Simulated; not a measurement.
**CH8S2Si2: single points with varied inputs**

How do the results and run time of CH8S2Si2 respond when the settings are drawn wide?

Method: the settings change from run to run; program: unnamed code, Gaussian basis.

## (1) The geometry

The geometry comes from an earlier relaxation with PBE0-D4 in a triple-zeta def2 set; it is a stationary point, not always the lowest conformer.

SMILES `[SiH3][SiH2]SCS`, 13 atoms, charge 0, spin multiplicity 1.

Atoms are counted from 1 here; the program's logs count them from 0.

Bond lengths: Si1–Si2 2.347 Å, Si1–H6 1.486 Å, Si1–H7 1.492 Å, Si1–H8 1.485 Å, Si2–S3 2.146 Å, Si2–H9 1.488 Å, Si2–H10 1.491 Å, S3–C4 1.811 Å, C4–S5 1.805 Å, C4–H11 1.091 Å, C4–H12 1.090 Å, S5–H13 1.343 Å. Angles: Si2–Si1–H6 110.2°, Si2–Si1–H7 109.0°, Si2–Si1–H8 111.6°, H6–Si1–H7 107.9°, H6–Si1–H8 109.8°, H7–Si1–H8 108.2°, Si1–Si2–S3 115.3°, Si1–Si2–H9 110.1°, Si1–Si2–H10 110.7°, S3–Si2–H9 102.6°, S3–Si2–H10 108.7°, H9–Si2–H10 109.1°, Si2–S3–C4 100.2°, S3–C4–S5 116.5°, S3–C4–H11 110.1°, S3–C4–H12 106.3°, S5–C4–H11 105.1°, S5–C4–H12 110.4° and more.

## (2) SVWN5/def2-SVPD

This run has atoms shaken by 0.15 Å, density fitting with def2-universal-jkfit, the search for lower states set to full.

The input, in.yaml:

```yaml
crystal:
  periodic: [false, false, false]
  atoms:
    - {symbol: Si, position_ang: [-2.024700, -0.681215, -0.221542]}
    - {symbol: Si, position_ang: [0.019962, -1.490223, 0.062484]}
    - {symbol: S, position_ang: [1.724256, -0.075567, -0.865976]}
    - {symbol: C, position_ang: [1.826710, 1.002537, 0.136072]}
    - {symbol: S, position_ang: [0.492622, 1.781022, 0.945588]}
    - {symbol: H, position_ang: [-2.108144, 0.524889, -1.127966]}
    - {symbol: H, position_ang: [-2.732334, -1.751205, -0.420824]}
    - {symbol: H, position_ang: [-2.358632, 0.319316, 0.942852]}
    - {symbol: H, position_ang: [0.035985, -2.661928, -0.713974]}
    - {symbol: H, position_ang: [0.373696, -1.696989, 1.529095]}
    - {symbol: H, position_ang: [2.328874, 0.376074, 1.273334]}
    - {symbol: H, position_ang: [2.673969, 1.668987, -0.494416]}
    - {symbol: H, position_ang: [0.014390, 2.041380, -0.712866]}
basis:
  gaussian: {orbitals: def2-SVPD, fitting: {mean_field: def2-universal-jkfit}}
hamiltonian: {xc: {name: SVWN5}}
scf: {lower_state_search: full}
output: {forces: true}
```

Launch:

```console
dft run in.yaml --threads 4 --pin off --events-out ev --progress --plain --max-ram 10444MiB
```

What it wrote, shortened:

```text
Functional definition: SVWN5
  name "SVWN5"
  cite "Dirac, Proc. Camb. Phil. Soc. 26, 376 (1930) doi:10.1017/S0305004100016108"
  cite "Slater, Phys. Rev. 81, 385 (1951) doi:10.1103/PhysRev.81.385"
  cite "Vosko, Wilk & Nusair, Can. J. Phys. 58, 1200 (1980) doi:10.1139/p80-159"
[...]
731 factors; integrals over basis functions are off by at most 4.0e-1 eV
[...]
mean field -38427.55690341 eV, -1412.1866690668 hartree, gradient 5.4e-5 eV, S^2 0.000000; 0 other end points of the search recorded, 0 dependent functions left out
[...]
reference -38427.55696432 eV, -1412.1866713051 hartree; 37, 37 occupied and 149, 149 virtual orbitals, 731 factors
Total energy: -38427.55696432 eV, -1412.1866713051 hartree
Atom 0 at    -2.024700    -0.681215    -0.221542 Å, force     2.111626     6.424137     1.729432 eV/Å
Atom 1 at     0.019962    -1.490223     0.062484 Å, force     2.093796     2.484707     0.695815 eV/Å
Atom 2 at     1.724256    -0.075567    -0.865976 Å, force    -3.119227   -11.302949    -9.549198 eV/Å
Atom 3 at     1.826710     1.002537     0.136072 Å, force     5.177827     7.645101    10.532767 eV/Å
Atom 4 at     0.492622     1.781022     0.945588 Å, force    -1.362511     1.048950    -3.480675 eV/Å
Atom 5 at    -2.108144     0.524889    -1.127966 Å, force     0.039487    -0.570385    -0.732906 eV/Å
Atom 6 at    -2.732334    -1.751205    -0.420824 Å, force    -3.516184    -4.173634    -0.938016 eV/Å
Atom 7 at    -2.358632     0.319316     0.942852 Å, force    -0.056778    -1.140696    -0.090299 eV/Å
Atom 8 at     0.035985    -2.661928    -0.713974 Å, force     0.365148    -1.840751    -1.035608 eV/Å
Atom 9 at     0.373696    -1.696989     1.529095 Å, force     0.092448    -0.029871    -0.276656 eV/Å
Atom 10 at     2.328874     0.376074     1.273334 Å, force    -0.502326     2.216144    -2.112433 eV/Å
Atom 11 at     2.673969     1.668987    -0.494416 Å, force    -1.479033    -0.478260     2.298906 eV/Å
Atom 12 at     0.014390     2.041380    -0.712866 Å, force     0.155727    -0.282491     2.958869 eV/Å
Dipole moment:    -0.059738    -0.211721    -0.046091 e Å
```

Wall time 1 s (4 threads of INTEL XEON PLATINUM 8581C at 2.10GHz, shared host).

Largest force 15.122 eV/Å, dipole 1.08 D.

## (3) wB97X-V/def2-SVP

This run has multiplicity 3, finite nuclei, high accuracy, the search for lower states set to off.

The input, in.yaml:

```yaml
crystal:
  periodic: [false, false, false]
  atoms:
    - {symbol: Si, position_ang: [-2.025721, -0.552043, -0.119382]}
    - {symbol: Si, position_ang: [0.135718, -1.444072, 0.082791]}
    - {symbol: S, position_ang: [1.670846, -0.369466, -0.962175]}
    - {symbol: C, position_ang: [1.849533, 1.069761, 0.122491]}
    - {symbol: S, position_ang: [0.343084, 1.993399, 0.488704]}
    - {symbol: H, position_ang: [-2.099740, 0.353580, -1.295740]}
    - {symbol: H, position_ang: [-2.993541, -1.666900, -0.335985]}
    - {symbol: H, position_ang: [-2.430580, 0.181302, 1.106769]}
    - {symbol: H, position_ang: [0.194566, -2.789510, -0.549314]}
    - {symbol: H, position_ang: [0.526174, -1.562429, 1.516642]}
    - {symbol: H, position_ang: [2.237554, 0.760651, 1.094193]}
    - {symbol: H, position_ang: [2.588060, 1.717696, -0.348436]}
    - {symbol: H, position_ang: [0.024446, 2.273332, -0.785560]}
basis:
  gaussian: {orbitals: def2-SVP, nuclear_model: gaussian}
magnetization: {spin_polarized: true, initial_magnetization: 2}
hamiltonian: {xc: {name: wB97X-V}}
accuracy: high
scf: {lower_state_search: off}
```

The command is unchanged.

What it wrote, shortened:

```text
Functional definition: wB97X-V
  name "wB97X-V"
  cite "Mardirossian & Head-Gordon, Phys. Chem. Chem. Phys. 16, 9904 (2014) doi:10.1039/C3CP54374A"
  cite "Becke, J. Chem. Phys. 107, 8554 (1997) doi:10.1063/1.475007"
  cite "Vydrov & Van Voorhis, J. Chem. Phys. 133, 244103 (2010) doi:10.1063/1.3521275"
[...]
      + integral(e_c_pw_opposite_spin*poly(b97_u_opposite, cos0, cos1)) + vv10(b, c)
[...]
2834 factors; integrals over basis functions are off by at most 1.0e-8 eV
535 factors; integrals over basis functions are off by at most 1.8e-9 eV
[...]
mean field -38569.66659414 eV, -1417.4091038758 hartree, gradient 9.4e-8 eV, S^2 2.010505; 0 other end points of the search recorded, 0 dependent functions left out
reference -38569.66659399 eV, -1417.4091038700 hartree; 38, 36 occupied and 88, 90 virtual orbitals, 2834 factors
Total energy: -38569.66659399 eV, -1417.4091038700 hartree
Checks for a lower state left out: stability, starts, cluster_reference, orbital_swaps, neighbouring_geometries, increment
```

Wall time 46 s (4 threads of INTEL XEON PLATINUM 8581C at 2.10GHz, shared host); peak memory 0.92 GiB.

⟨S²⟩ 2.011.

## (4) SPW92/def2-SVP

Options: multiplicity 3, a point charge of 1.00 e beside it, high accuracy.

in.yaml, as its differences from that of step 3:

```diff
@@ -17,6 +17,5 @@
 basis:
-  gaussian: {orbitals: def2-SVP, nuclear_model: gaussian}
+  gaussian: {orbitals: def2-SVP, point_charges: [{charge: 1.00, position_ang: [6.427, 0.459, -0.126]}]}
 magnetization: {spin_polarized: true, initial_magnetization: 2}
-hamiltonian: {xc: {name: wB97X-V}}
+hamiltonian: {xc: {name: SPW92}}
 accuracy: high
-scf: {lower_state_search: off}
```

Launched as before.

What it wrote:

```text
Functional definition: SPW92
  name "SPW92"
  cite "Dirac, Proc. Camb. Phil. Soc. 26, 376 (1930) doi:10.1017/S0305004100016108"
  cite "Slater, Phys. Rev. 81, 385 (1951) doi:10.1103/PhysRev.81.385"
  cite "Perdew & Wang, Phys. Rev. B 45, 13244 (1992) doi:10.1103/PhysRevB.45.13244"
  exchange = slater_x
  correlation = pw_c
2834 factors; integrals over basis functions are off by at most 8.4e-9 eV
mean field evaluation 1: about -38417.9078 eV, gradient 3.9e1 eV
mean field evaluation 2: about -38385.4950 eV, gradient 7.8e1 eV
mean field evaluation 4: about -38420.1027 eV, gradient 2.9e1 eV
mean field evaluation 8: about -38427.0450 eV, gradient 4.2e0 eV
mean field evaluation 16: about -38427.1998 eV, gradient 2.4e-2 eV
mean field evaluation 32: about -38427.1998 eV, gradient 7.7e-8 eV
mean field evaluation 64: about -38427.1153 eV, gradient 9.1e-1 eV
mean field -38427.19976855 eV, -1412.1735446025 hartree, gradient 2.8e-8 eV, S^2 2.001163; 6 other end points of the search recorded, 0 dependent functions left out
reference -38427.19977249 eV, -1412.1735447475 hartree; 38, 36 occupied and 88, 90 virtual orbitals, 2834 factors
Total energy: -38427.19977249 eV, -1412.1735447475 hartree
```

It took 5 s on 4 threads of INTEL XEON PLATINUM 8581C at 2.10GHz, shared host.

⟨S²⟩ 2.001.

## (5) SVWN5/def2-mTZVP

in.yaml, as its differences from that of step 4:

```diff
@@ -17,5 +17,4 @@
 basis:
-  gaussian: {orbitals: def2-SVP, point_charges: [{charge: 1.00, position_ang: [6.427, 0.459, -0.126]}]}
-magnetization: {spin_polarized: true, initial_magnetization: 2}
-hamiltonian: {xc: {name: SPW92}}
-accuracy: high
+  gaussian: {orbitals: def2-mTZVP}
+hamiltonian: {xc: {name: SVWN5}}
+output: {forces: true}
```

Same command.

What it wrote, shortened:

```text
Functional definition: SVWN5
  name "SVWN5"
  cite "Dirac, Proc. Camb. Phil. Soc. 26, 376 (1930) doi:10.1017/S0305004100016108"
  cite "Slater, Phys. Rev. 81, 385 (1951) doi:10.1103/PhysRev.81.385"
  cite "Vosko, Wilk & Nusair, Can. J. Phys. 58, 1200 (1980) doi:10.1139/p80-159"
[...]
1416 factors; their error is unknown
[...]
mean field -38445.75790920 eV, -1412.8555436923 hartree, gradient 3.3e-5 eV, S^2 0.000000; 0 other end points of the search recorded, 0 dependent functions left out
[...]
reference -38445.75795423 eV, -1412.8555453472 hartree; 37, 37 occupied and 94, 94 virtual orbitals, 1416 factors
Total energy: -38445.75795423 eV, -1412.8555453472 hartree
Atom 0 at    -2.025721    -0.552043    -0.119382 Å, force     0.331385    -0.136921     0.071769 eV/Å
Atom 1 at     0.135718    -1.444072     0.082791 Å, force    -0.288853     0.257291    -0.063117 eV/Å
[...]
Atom 3 at     1.849533     1.069761     0.122491 Å, force    -0.273973    -0.101950    -0.144034 eV/Å
Atom 4 at     0.343084     1.993399     0.488704 Å, force    -0.075335    -0.059108     0.698016 eV/Å
Atom 5 at    -2.099740     0.353580    -1.295740 Å, force    -0.001848     0.121327    -0.154678 eV/Å
Atom 6 at    -2.993541    -1.666900    -0.335985 Å, force    -0.125564    -0.130834    -0.036519 eV/Å
Atom 7 at    -2.430580     0.181302     1.106769 Å, force    -0.041741     0.108302     0.155332 eV/Å
Atom 8 at     0.194566    -2.789510    -0.549314 Å, force     0.029539    -0.154436    -0.085429 eV/Å
Atom 9 at     0.526174    -1.562429     1.516642 Å, force     0.058533    -0.011583     0.191410 eV/Å
Atom 10 at     2.237554     0.760651     1.094193 Å, force     0.120140    -0.061816     0.296426 eV/Å
Atom 11 at     2.588060     1.717696    -0.348436 Å, force     0.244791     0.164606    -0.132151 eV/Å
Atom 12 at     0.024446     2.273332    -0.785560 Å, force    -0.106279     0.119379    -0.603183 eV/Å
Dipole moment:     0.087355     0.124993     0.039579 e Å
```

Wall time 0.8 s (4 threads of INTEL XEON PLATINUM 8581C at 2.10GHz, shared host).

Largest force 0.705 eV/Å, dipole 0.76 D.

(Continued in part 2 of 2.)

Hardware for the timed runs behind this: 4 threads of Intel Xeon Platinum 8581C. The machines were shared, and the program was a development build.
